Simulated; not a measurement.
# SiB4C: from a guess to a relaxed structure, part 2 of 3

Where does this trial cell of SiB4C go when cell and atoms are let free?

DFT PBE, scalar-relativistic, plane waves, PAW.

## 4. A loose first relaxation

File input.yaml:

```yaml
crystal:
  lattice:
    - [0.0, 3.02387631, 3.02387631]
    - [3.02387631, 0.0, 3.02387631]
    - [3.02387631, 3.02387631, 0.0]
  atoms:
    - { symbol: Si, position: [0.0, 0.0, 0.0] }
    - { symbol: B, position: [0.62494767, 0.125157, 0.62494767] }
    - { symbol: B, position: [0.62494767, 0.62494767, 0.62494767] }
    - { symbol: B, position: [0.125157, 0.62494767, 0.62494767] }
    - { symbol: B, position: [0.62494767, 0.62494767, 0.125157] }
    - { symbol: C, position: [0.25, 0.25, 0.25] }
basis:
  ecutwfc: 420
kpoints:
  mp_grid: { grid: [6, 6, 6] }
hamiltonian:
  xc: pbe
scf:
  occupations: { method: gaussian, width: 0.1 }
  lower_state_search: "off"
output:
  forces: true
  stress: true
  eigenvalues: true
relax:
  adjacent_minimum: "off"
  f_tol: 0.04
  max_steps: 70
  cell: { stress_tol: 0.4 }
```

Run with:

```bash
dft run input.yaml --threads 1 --pin off --max-ram 2560MiB --backend cpu --events-out ev --progress --plain --runs-dir out
```

The log of the run:

```text
Warning: RAYON_NUM_THREADS=1 ignored (pool sized by the plan → 1); use --threads N
Engine: dft, x86_64-unknown-linux-gnu
Pseudopotentials: kind: paw
Pseudopotential: Si, paw, valence charge 4, recommended cutoff 420 eV (normal), Si.paw
Pseudopotential: B, paw, valence charge 3, recommended cutoff 420 eV (normal), B.paw
Pseudopotential: C, paw, valence charge 4, recommended cutoff 420 eV (normal), C.paw
Functional definition: PBE
  parameter kappa = 0.804
  parameter beta = 0.06672455060314922
  exchange = pbe_x(kappa = kappa, mu = beta*pi^2/3)
  correlation = pbe_c(beta = beta)
Crystal: 6 atoms, lattice volume = 55.300 Å³
Basis set: ecut = 420 eV, 1067 PW (Γ), exchange–correlation on 60×60×60 points (8 copies of the dense FFT grid, shifted against one another)
Bands: 16, of which v1, the nominal top of the filled ones, is band 10 counted from 1 (9 counted from 0)
Symmetry: 24 space group operations
Space group: F-43m (ITA 216), of the structure as read, at distance tolerance 3.8e-5 Å
k-points: 16 of 216 (time reversal used)
Non-local potential: Si, projectors of the file, l = 0: 2, l = 1: 2, l = 2: 2
Non-local potential: B, projectors of the file, l = 0: 2, l = 1: 2, l = 2: 1
Non-local potential: C, projectors of the file, l = 0: 2, l = 1: 2, l = 2: 1
PAW form: soft (Blöchl's): semilocal exchange-correlation on the pseudo side does not see the compensation charge
PAW one-centre angular grid: Si, 110 points (default); XC on 64 Gauss nodes
PAW one-centre angular grid: B, 110 points (default); XC on 64 Gauss nodes
PAW one-centre angular grid: C, 110 points (default); XC on 64 Gauss nodes
Initial density: superposition of atomic densities (neutral atoms: chi_scale 0, normalization atom), corrected by the library's trained network
Initial wavefunctions: pseudopotential atomic-orbital guess
Functional: x = pbe(κ = 0.804, μ = 0.2195149727645171), c = pbe(β = 0.06672455060314922)
SCF iter   1: F=—  HF=-1498.058181 eV  |F-HF|=—  |Δ(HF+E_count)|=         —  Δρ=8.24e-3  dr2=5.53e-2  ethr=1.77e-3  ⟨swp⟩=4.3  Hψ=1254  notcnv=0
preconditioner: auto → Kerker (q_TF=auto, 2.303 Å⁻¹)  [metal: Δε(μ)=0.096 eV  Ē_g=8.561 eV  σ=0.100 eV  W_gap=0.44  n_scr=14 (ndim 8)  ℏωp=22.3 eV  f_vac=0.000  D(μ)=2.42/eV (n_scr^D=14)]
SCF iter   2: F=—  HF=-1498.051791 eV  |F-HF|=—  |Δ(HF+E_count)|=   6.39e-3  Δρ=4.62e-3  dr2=1.72e-2  ethr=2.77e-4  ⟨swp⟩=1.0  Hψ=384  notcnv=0
SCF iter   3: F=—  HF=-1498.048710 eV  |F-HF|=—  |Δ(HF+E_count)|=   3.08e-3  Δρ=3.90e-4  dr2=6.82e-5  ethr=8.62e-5  ⟨swp⟩=2.2  Hψ=349  notcnv=0
SCF iter   4: F=—  HF=-1498.048708 eV  |F-HF|=—  |Δ(HF+E_count)|=   1.90e-6  Δρ=8.18e-5  dr2=4.01e-6  ethr=3.41e-7  ⟨swp⟩=2.2  Hψ=412  notcnv=0
SCF iter   5: F=—  HF=-1498.048707 eV  |F-HF|=—  |Δ(HF+E_count)|=   7.17e-7  Δρ=1.89e-5  dr2=2.23e-7  ethr=2.00e-8  ⟨swp⟩=2.1  Hψ=403  notcnv=0
SCF iter   6: F=-1498.048707 eV  HF=-1498.048707 eV  |F-HF|=5.28e-10  |Δ(HF+E_count)|=   5.10e-8  Δρ=1.34e-6  dr2=1.22e-9  ethr=5.00e-10  ⟨swp⟩=6.6  Hψ=1007  notcnv=0
SCF 1 converged in 6 iterations: F = -1498.048707 eV  dr2 = 1.22e-9
relax step   1: F+E_penalty+E_count = -1498.04870739 eV  Δ(F+E_penalty+E_count) = +0.000e0 eV  max|allowed force component| = 6.058e-2 eV/Å  Δτ_max = 0.0000 Å  P = -28.474 GPa  Ω = 55.300 Å³  (6 SCF iters, dr2 threshold 1.00e-7 eV, accepted)
Crystal: 6 atoms, lattice volume = 47.600 Å³
Basis set: ecut = 420 eV, 941 PW (Γ), exchange–correlation on 60×60×60 points (8 copies of the dense FFT grid, shifted against one another)
Initial density: handed on by an earlier stage of this run
Initial wavefunctions: those handed on with the density
iter 1 solved again at ethr=6.20e-4 eV; its pass at ethr=3.10e-3 eV (dr2=1.24e-1 eV) is discarded
SCF iter   1: F=—  HF=-1499.192849 eV  |F-HF|=—  |Δ(HF+E_count)|=         —  Δρ=1.12e-2  dr2=1.22e-1  ethr=6.20e-4  ⟨swp⟩=1.0  Hψ=1828  notcnv=0
preconditioner: auto → none  [insulator: Δε(μ)=0.109 eV  Ē_g=9.632 eV  σ=0.100 eV  W_gap=0.54  n_scr=14 (ndim 8)  ℏωp=24.1 eV  f_vac=0.000  D(μ)=0.99/eV (n_scr^D=8)  ε∞_Penn≈7.2]
SCF iter   2: F=—  HF=-1499.159706 eV  |F-HF|=—  |Δ(HF+E_count)|=   3.31e-2  Δρ=3.74e-3  dr2=1.09e-2  ethr=6.08e-4  ⟨swp⟩=3.0  Hψ=453  notcnv=0
SCF iter   3: F=—  HF=-1499.156730 eV  |F-HF|=—  |Δ(HF+E_count)|=   2.98e-3  Δρ=6.07e-4  dr2=1.04e-4  ethr=5.43e-5  ⟨swp⟩=2.2  Hψ=382  notcnv=0
SCF iter   4: F=—  HF=-1499.156709 eV  |F-HF|=—  |Δ(HF+E_count)|=   2.10e-5  Δρ=1.32e-4  dr2=1.12e-5  ethr=5.20e-7  ⟨swp⟩=2.8  Hψ=426  notcnv=0
SCF iter   5: F=—  HF=-1499.156706 eV  |F-HF|=—  |Δ(HF+E_count)|=   3.30e-6  Δρ=3.34e-5  dr2=6.74e-7  ethr=5.60e-8  ⟨swp⟩=2.1  Hψ=393  notcnv=0
SCF iter   6: F=-1499.156706 eV  HF=-1499.156706 eV  |F-HF|=3.96e-9  |Δ(HF+E_count)|=   1.04e-7  Δρ=4.92e-6  dr2=1.02e-8  ethr=3.00e-9  ⟨swp⟩=5.0  Hψ=1093  notcnv=0
SCF 2 converged in 6 iterations: F = -1499.156706 eV  dr2 = 1.02e-8
relax step   2: F+E_penalty+E_count = -1499.15670603 eV  Δ(F+E_penalty+E_count) = -1.108e0 eV  max|allowed force component| = 5.237e-2 eV/Å  Δτ_max = 0.0045 Å  P = -14.690 GPa  Ω = 47.600 Å³  energy of the carried Pulay correction = +1.114e-2 eV  (6 SCF iters, dr2 threshold 6.00e-7 eV, accepted)
Crystal: 6 atoms, lattice volume = 41.468 Å³
Basis set: ecut = 420 eV, 869 PW (Γ), exchange–correlation on 60×60×60 points (8 copies of the dense FFT grid, shifted against one another)
iter 1 solved again at ethr=7.22e-4 eV; its pass at ethr=3.10e-3 eV (dr2=1.44e-1 eV) is discarded
SCF iter   1: F=—  HF=-1499.341695 eV  |F-HF|=—  |Δ(HF+E_count)|=         —  Δρ=1.36e-2  dr2=1.41e-1  ethr=7.22e-4  ⟨swp⟩=1.0  Hψ=1790  notcnv=0
preconditioner: auto → Kerker (q_TF=auto, 2.416 Å⁻¹)  [metal: Δε(μ)=0.050 eV  Ē_g=10.744 eV  σ=0.100 eV  W_gap=0.27  n_scr=14 (ndim 8)  ℏωp=25.8 eV  f_vac=0.000  D(μ)=1.58/eV (n_scr^D=14)]
SCF iter   2: F=—  HF=-1499.314112 eV  |F-HF|=—  |Δ(HF+E_count)|=   2.76e-2  Δρ=8.10e-3  dr2=5.16e-2  ethr=7.06e-4  ⟨swp⟩=1.0  Hψ=256  notcnv=0
SCF iter   3: F=—  HF=-1499.298982 eV  |F-HF|=—  |Δ(HF+E_count)|=   1.51e-2  Δρ=6.40e-4  dr2=1.14e-4  ethr=2.58e-4  ⟨swp⟩=2.3  Hψ=444  notcnv=0
SCF iter   4: F=—  HF=-1499.298947 eV  |F-HF|=—  |Δ(HF+E_count)|=   3.43e-5  Δρ=8.68e-5  dr2=4.67e-6  ethr=5.72e-7  ⟨swp⟩=2.3  Hψ=409  notcnv=0
iter 5 did not close the SCF: its close was put off for the readings that it lacked (scf_convergence_deferred on its scf_iter line)
SCF iter   5: F=-1499.298946 eV  HF=-1499.298946 eV  |F-HF|=9.12e-8  |Δ(HF+E_count)|=   1.02e-6  Δρ=1.62e-5  dr2=1.43e-7  ethr=2.33e-8  ⟨swp⟩=2.4  Hψ=406  notcnv=0
SCF iter   6: F=-1499.298946 eV  HF=-1499.298946 eV  |F-HF|=4.12e-10  |Δ(HF+E_count)|=   3.89e-8  Δρ=1.57e-6  dr2=7.20e-10  ethr=7.17e-10  ⟨swp⟩=2.2  Hψ=901  notcnv=0
SCF 3 converged in 6 iterations: F = -1499.298946 eV  dr2 = 7.20e-10
relax step   3: F+E_penalty+E_count = -1499.29894618 eV  Δ(F+E_penalty+E_count) = -1.422e-1 eV  max|allowed force component| = 3.272e-2 eV/Å  Δτ_max = 0.0104 Å  P = +10.392 GPa  Ω = 41.468 Å³  energy of the carried Pulay correction = +2.128e-2 eV  (6 SCF iters, dr2 threshold 6.00e-7 eV, accepted)
Crystal: 6 atoms, lattice volume = 43.806 Å³
iter 1 solved again at ethr=1.53e-4 eV; its pass at ethr=3.10e-3 eV (dr2=3.06e-2 eV) is discarded
SCF iter   1: F=—  HF=-1499.370972 eV  |F-HF|=—  |Δ(HF+E_count)|=         —  Δρ=6.06e-3  dr2=3.12e-2  ethr=1.53e-4  ⟨swp⟩=1.1  Hψ=1637  notcnv=0
preconditioner: auto → none  [insulator: Δε(μ)=0.103 eV  Ē_g=10.283 eV  σ=0.100 eV  W_gap=0.53  n_scr=14 (ndim 8)  ℏωp=25.1 eV  f_vac=0.000  D(μ)=1.04/eV (n_scr^D=8)  ε∞_Penn≈7.0]
SCF iter   2: F=—  HF=-1499.362740 eV  |F-HF|=—  |Δ(HF+E_count)|=   8.23e-3  Δρ=2.11e-3  dr2=3.21e-3  ethr=1.53e-4  ⟨swp⟩=2.1  Hψ=385  notcnv=0
SCF iter   3: F=—  HF=-1499.361950 eV  |F-HF|=—  |Δ(HF+E_count)|=   7.89e-4  Δρ=4.04e-4  dr2=6.71e-5  ethr=1.60e-5  ⟨swp⟩=1.9  Hψ=374  notcnv=0
SCF iter   4: F=—  HF=-1499.361937 eV  |F-HF|=—  |Δ(HF+E_count)|=   1.32e-5  Δρ=8.82e-5  dr2=2.19e-6  ethr=3.36e-7  ⟨swp⟩=2.9  Hψ=422  notcnv=0
iter 5 did not close the SCF: its close was put off for the readings that it lacked (scf_convergence_deferred on its scf_iter line)
SCF iter   5: F=-1499.361937 eV  HF=-1499.361937 eV  |F-HF|=2.63e-8  |Δ(HF+E_count)|=   2.21e-7  Δρ=2.12e-5  dr2=1.25e-7  ethr=1.09e-8  ⟨swp⟩=2.9  Hψ=426  notcnv=0
SCF iter   6: F=-1499.361937 eV  HF=-1499.361937 eV  |F-HF|=2.10e-10  |Δ(HF+E_count)|=   2.17e-8  Δρ=1.47e-6  dr2=3.56e-10  ethr=6.23e-10  ⟨swp⟩=2.1  Hψ=882  notcnv=0
SCF 4 converged in 6 iterations: F = -1499.361937 eV  dr2 = 3.56e-10
relax step   4: F+E_penalty+E_count = -1499.36193713 eV  Δ(F+E_penalty+E_count) = -6.299e-2 eV  max|allowed force component| = 1.048e-2 eV/Å  Δτ_max = 0.0038 Å  P = -0.998 GPa  Ω = 43.806 Å³  energy of the carried Pulay correction = +1.726e-2 eV  (6 SCF iters, dr2 threshold 6.00e-7 eV, accepted)
Crystal: 6 atoms, lattice volume = 43.584 Å³
iter 1 solved again at ethr=1.98e-6 eV; its pass at ethr=3.10e-3 eV (dr2=3.97e-4 eV) is discarded
SCF iter   1: F=—  HF=-1499.363191 eV  |F-HF|=—  |Δ(HF+E_count)|=         —  Δρ=7.04e-4  dr2=4.05e-4  ethr=1.98e-6  ⟨swp⟩=1.0  Hψ=1396  notcnv=0
preconditioner: auto → none  [insulator: Δε(μ)=0.105 eV  Ē_g=10.326 eV  σ=0.100 eV  W_gap=0.53  n_scr=14 (ndim 8)  ℏωp=25.2 eV  f_vac=0.000  D(μ)=1.14/eV (n_scr^D=8)  ε∞_Penn≈6.9]
SCF iter   2: F=—  HF=-1499.363072 eV  |F-HF|=—  |Δ(HF+E_count)|=   1.19e-4  Δρ=2.09e-4  dr2=3.11e-5  ethr=1.98e-6  ⟨swp⟩=2.8  Hψ=405  notcnv=0
SCF iter   3: F=—  HF=-1499.363065 eV  |F-HF|=—  |Δ(HF+E_count)|=   6.92e-6  Δρ=6.59e-5  dr2=2.27e-6  ethr=1.55e-7  ⟨swp⟩=1.0  Hψ=256  notcnv=0
iter 4 did not close the SCF: its close was put off for the readings that it lacked (scf_convergence_deferred on its scf_iter line)
SCF iter   4: F=-1499.363064 eV  HF=-1499.363064 eV  |F-HF|=1.36e-10  |Δ(HF+E_count)|=   5.27e-7  Δρ=9.33e-6  dr2=1.57e-8  ethr=1.13e-8  ⟨swp⟩=2.1  Hψ=373  notcnv=0
iter 5 did not close the SCF: its close was put off for the readings that it lacked (scf_convergence_deferred on its scf_iter line)
SCF iter   5: F=-1499.363064 eV  HF=-1499.363064 eV  |F-HF|=1.34e-10  |Δ(HF+E_count)|=   1.85e-9  Δρ=1.38e-6  dr2=5.39e-10  ethr=7.84e-11  ⟨swp⟩=2.4  Hψ=423  notcnv=0
SCF iter   6: F=-1499.363064 eV  HF=-1499.363064 eV  |F-HF|=9.09e-13  |Δ(HF+E_count)|=  7.53e-11  Δρ=8.14e-8  dr2=1.38e-12  ethr=2.70e-12  ⟨swp⟩=1.0  Hψ=737  notcnv=0
SCF 5 converged in 6 iterations: F = -1499.363064 eV  dr2 = 1.38e-12
relax step   5: F+E_penalty+E_count = -1499.36306415 eV  Δ(F+E_penalty+E_count) = -1.127e-3 eV  max|allowed force component| = 1.152e-3 eV/Å  Δτ_max = 0.0018 Å  P = +0.012 GPa  Ω = 43.584 Å³  energy of the carried Pulay correction = +1.764e-2 eV  (6 SCF iters, dr2 threshold 6.00e-7 eV, accepted)
Basis set: ecut = 420 eV, 869 PW (Γ), exchange–correlation on 54×54×54 points (8 copies of the dense FFT grid, shifted against one another)
Initial wavefunctions: pseudopotential atomic-orbital guess (no wavefunctions were taken with the density)
iter 1 solved again at ethr=1.08e-7 eV; its pass at ethr=3.10e-3 eV (dr2=2.16e-5 eV) is discarded
SCF iter   1: F=—  HF=-1499.355525 eV  |F-HF|=—  |Δ(HF+E_count)|=         —  Δρ=4.08e-4  dr2=9.70e-6  ethr=1.08e-7  ⟨swp⟩=2.9  Hψ=1924  notcnv=0
preconditioner: auto → none  [insulator: Δε(μ)=0.109 eV  Ē_g=10.326 eV  σ=0.100 eV  W_gap=0.55  n_scr=14 (ndim 8)  ℏωp=25.2 eV  f_vac=0.000  D(μ)=1.13/eV (n_scr^D=8)  ε∞_Penn≈6.9]
SCF iter   2: F=—  HF=-1499.355540 eV  |F-HF|=—  |Δ(HF+E_count)|=   1.50e-5  Δρ=2.06e-4  dr2=2.25e-6  ethr=4.85e-8  ⟨swp⟩=2.1  Hψ=404  notcnv=0
SCF iter   3: F=—  HF=-1499.355544 eV  |F-HF|=—  |Δ(HF+E_count)|=   3.91e-6  Δρ=1.03e-5  dr2=1.30e-8  ethr=1.13e-8  ⟨swp⟩=2.0  Hψ=419  notcnv=0
iter 4 did not close the SCF: its close was put off for the readings that it lacked (scf_convergence_deferred on its scf_iter line)
SCF iter   4: F=-1499.355544 eV  HF=-1499.355544 eV  |F-HF|=7.34e-10  |Δ(HF+E_count)|=   1.82e-8  Δρ=1.78e-6  dr2=1.35e-9  ethr=6.48e-11  ⟨swp⟩=2.1  Hψ=401  notcnv=0
iter 5 did not close the SCF: its close was put off for the readings that it lacked (scf_convergence_deferred on its scf_iter line)
SCF iter   5: F=-1499.355544 eV  HF=-1499.355544 eV  |F-HF|=5.09e-11  |Δ(HF+E_count)|=  1.71e-10  Δρ=3.67e-7  dr2=7.70e-11  ethr=6.74e-12  ⟨swp⟩=2.1  Hψ=394  notcnv=0
SCF iter   6: F=-1499.355544 eV  HF=-1499.355544 eV  |F-HF|=4.55e-13  |Δ(HF+E_count)|=  2.05e-11  Δρ=8.65e-8  dr2=1.33e-12  ethr=1.00e-12  ⟨swp⟩=1.6  Hψ=720  notcnv=0
SCF 6 converged in 6 iterations: F = -1499.355544 eV  dr2 = 1.33e-12
relax step   6: F+E_penalty+E_count = -1499.35554376 eV  Δ(F+E_penalty+E_count) = +7.520e-3 eV  max|allowed force component| = 7.409e-4 eV/Å  Δτ_max = 0.0000 Å  P = -0.234 GPa  Ω = 43.584 Å³  stress off target by 2.34e-1 GPa  SCF on the basis re-selected at this cell (its energy is not comparable with the rows above)  (6 SCF iters)
basis re-selected at this cell: Δ(F+E_penalty+E_count) = +7.520e-3 eV, ΔP = -0.246 GPa vs the last step (what re-selecting the basis moved, of the pressure what is left beyond the Pulay correction that the steps carried, after the strain that the cell walked since its last selection, with what the two solves' SCF thresholds leave and, on support functions, any second-order correction that the steps lacked; it is no measure of the basis error at this ecutwfc). The dense FFT grid was sized anew with the basis: this SCF ran on 27×27×27 points, the steps before it on 30×30×30, so part of this shift can come from that change (see relax.cell in the input reference). This SCF's stress stands 2.34e-1 GPa from its target on what of the cell is left free (relax.cell.stress_tol is 4.00e-1 GPa) and its largest allowed force component is 7.41e-4 eV/Å (relax.f_tol is 4.00e-2 eV/Å): within both
SCF converged after 6 iterations
Free energy (F): -1499.355544 eV
Harris-Foulkes:  -1499.355544 eV  (|F-HF|=4.55e-13)
Internal energy: -1499.349909 eV  (E = F + TS)
E sigma→0 (E₀):  -1499.352726 eV
Entropy (-TS):   -0.005635 eV (-0.939 meV/atom)
Fermi energy:    13.220841 eV
--- Per-component energies (eV) ---
  E_band       = 116.581153
  E_kinetic    = 314.656555
  E_local      = -49.925887  (includes V_loc(G=0)·N_el)
  E_nonlocal   = 99.239792
  E_hartree    = 14.489112
  E_xc         = -232.380680
  E_vxc        = -260.099361  (∫ρ·V_xc dr)
  E_paw        = -923.190264  (= ΣΔE_a)
  E_vpaw       = -16.268172  (= ΣTr[D̂ρ^β])
  E_aug_tail   = -0.000001  (compensation charges beyond the density's cutoff)
  E_ewald      = -722.238536
  E_smearing   = -0.005635  (= −TS)
  E_closure    = -0.000000  (closes the sum)
  Σ components = -1499.355544   (vs F -1499.355544, Δ=0.00e0)
--- Forces (eV/Å), atoms counted from 1 ---
  atom   1  Si     0.00000000     0.00000000     0.00000000
  atom   2  B      0.00074094    -0.00074094     0.00074094
  atom   3  B     -0.00074094    -0.00074094    -0.00074094
  atom   4  B     -0.00074094     0.00074094     0.00074094
  atom   5  B      0.00074094     0.00074094    -0.00074094
  atom   6  C     -0.00000000     0.00000000     0.00000000
  max |Σ_I F_I| component: 5.34e-16 eV/Å
--- Stress (GPa, compression-positive) ---
       -0.233736      -0.000000      -0.000000
       -0.000000      -0.233736      -0.000000
       -0.000000       0.000000      -0.233736
  P = ⅓ Tr σ = -0.2337 GPa (-2.337 kbar)
--- Band table (eV; the first three rows and the last of 16) ---
  k-point 0: bands = ["-4.9461", "4.0305", "6.1382", "6.1382", "6.1382", "6.5097", "8.8639", "8.8639", "8.8639", "10.5022", "10.5022", "11.9564", "12.7040", "12.7040", "12.7040", "21.1712"]
  k-point 1: bands = ["-4.6085", "2.9888", "4.4644", "5.9447", "5.9447", "7.1358", "8.7677", "8.7677", "9.9810", "10.1517", "10.1517", "12.6411", "14.3436", "14.3436", "14.5000", "19.9016"]
  k-point 2: bands = ["-3.6014", "0.3570", "4.0882", "5.7812", "5.7812", "6.8016", "7.5894", "7.5894", "11.2246", "11.7481", "11.7481", "15.8868", "16.1832", "16.3138", "16.3138", "18.7918"]
  k-point 15: bands = ["-0.7813", "-0.2509", "0.5603", "1.2345", "5.7635", "6.2477", "9.5378", "10.7873", "13.7982", "14.2083", "14.7864", "15.3339", "15.6060", "16.6264", "17.7044", "18.5219"]
--- Relaxed structure (5 steps of the walk, 5 accepted, 1 SCFs on fresh bases) ---
  F+E_penalty+E_count = -1499.35554376 eV   max|allowed force component| = 7.409e-4 eV/Å   (the final SCF, on the basis selected at the relaxed cell)
  cell:  # Å, volume = 43.5842 Å³
    - [8.969095518611726e-33, 2.793185853089824, 2.793185853089824]
    - [2.793185853089824, 8.0427494399792e-33, 2.793185853089824]
    - [2.793185853089824, 2.793185853089824, 6.577282635182722e-33]
  atoms:
    - { symbol: Si, position: [-3.499325879455269e-18, -3.3439554564466626e-18, -3.559083734458577e-18] }
    - { symbol: B, position: [0.6237145054579574, 0.1288564836261279, 0.6237145054579574] }
    - { symbol: B, position: [0.6237145054579574, 0.6237145054579574, 0.6237145054579574] }
    - { symbol: B, position: [0.1288564836261279, 0.6237145054579574, 0.6237145054579574] }
    - { symbol: B, position: [0.6237145054579574, 0.6237145054579574, 0.1288564836261279] }
    - { symbol: C, position: [0.24999999999999997, 0.24999999999999997, 0.24999999999999997] }
```

Wall time 6.3 s (1 thread of Intel Xeon 6975P-C (Granite Rapids), shared host); peak memory 0.37 GiB.

Step by step:

| step | energy from step 1 (eV/cell) | largest force component (eV/Å) | pressure (GPa) | volume (Å³) |
| --- | --- | --- | --- | --- |
| 1 | 0.0000 | 0.0606 | -28.47 | 55.30 |
| 2 | -1.1080 | 0.0524 | -14.69 | 47.60 |
| 3 | -1.2502 | 0.0327 | 10.39 | 41.47 |
| 4 | -1.3132 | 0.0105 | -1.00 | 43.81 |
| 5 | -1.3144 | 0.0012 | 0.01 | 43.58 |
| 6 | -1.3068 | 0.0007 | -0.23 | 43.58 |

Step 1 is the start. Step 6 repeats the geometry before it on a plane-wave basis chosen anew for that cell, so its energy need not be comparable with the rows above.

Lengths and angles in the start's conventional setting:

|  | before | after | change |
| --- | --- | --- | --- |
| a (Å) | 6.048 | 5.586 | -7.6 % |
| b (Å) | 6.048 | 5.586 | -7.6 % |
| c (Å) | 6.048 | 5.586 | -7.6 % |
| volume (Å³/atom) | 9.22 | 7.26 | -21.2 % |
| shortest distance (Å) | 2.137 | 1.955 | -8.5 % |
| space group (0.01 Å) | F-43m | F-43m | same |

Forces and stress were held to the start's 24 operations: a distortion of lower symmetry was not tested.

## 5. Spin check on a coarse mesh

File input.yaml:

```yaml
crystal:
  lattice:
    - [0.0, 2.7931858531, 2.7931858531]
    - [2.7931858531, 0.0, 2.7931858531]
    - [2.7931858531, 2.7931858531, 0.0]
  atoms:
    - { symbol: Si, position: [0.0, 0.0, 0.0] }
    - { symbol: B, position: [0.8711435164, 0.3762854945, 0.3762854945] }
    - { symbol: B, position: [0.3762854945, 0.8711435164, 0.3762854945] }
    - { symbol: B, position: [0.3762854945, 0.3762854945, 0.8711435164] }
    - { symbol: B, position: [0.3762854945, 0.3762854945, 0.3762854945] }
    - { symbol: C, position: [0.75, 0.75, 0.75], spin: 1.0 }
basis:
  ecutwfc: 420
kpoints:
  mp_grid: { grid: [6, 6, 6] }
hamiltonian:
  xc: pbe
scf:
  occupations: { method: gaussian, width: 0.1 }
  lower_state_search: "off"
output:
  forces: true
  stress: true
  eigenvalues: true
  populations: true
magnetization:
  spin_polarized: true
```

Run with:

```bash
dft run input.yaml --threads 1 --pin off --max-ram 2560MiB --backend cpu --events-out ev --progress --plain --runs-dir out
```

The log of the run (excerpt; [...] marks lines left out):

```text
[...]
SCF converged after 15 iterations
Magnetization: -0.0000 μB (10.0000 up, 10.0000 down)
Absolute magnetization: 0.0000 μB (∫|ρ↑−ρ↓|, with the PAW one-centre terms)
Spin contamination: 0.0000 ħ² per cell (⟨S²⟩ above its minimum at these occupations)
[...]
--- Löwdin populations: 6 sites ---
  site symbol       q [e]    m [muB]
     0     Si      2.8496     0.0000
     1      B      3.1506    -0.0000
     2      B      3.1506    -0.0000
     3      B      3.1506    -0.0000
     4      B      3.1506    -0.0000
     5      C      4.2801     0.0000
  spilling = 0.013391 (of n_electrons = 20.000000)
```

Run time: 3 s. Hardware: 1 thread of Intel Xeon 6975P-C (Granite Rapids), shared host; peak memory 0.35 GiB.

Site by site:

| atom | Löwdin electrons |
| --- | --- |
| Si1 | 2.85 |
| B2 | 3.15 |
| B3 | 3.15 |
| B4 | 3.15 |
| B5 | 3.15 |
| C6 | 4.28 |

The Löwdin counts miss 0.27 of the 20 electrons, which the atomic orbitals do not span, so they are no charges.

The same cell is solved with trial moments on C. The largest site moment that stays is 0.00 μB and the cell's total 0.00 μB. The workflow keeps spin only above 0.25 μB on a site, so the next run goes without spin.

[end of part 2 of 3]
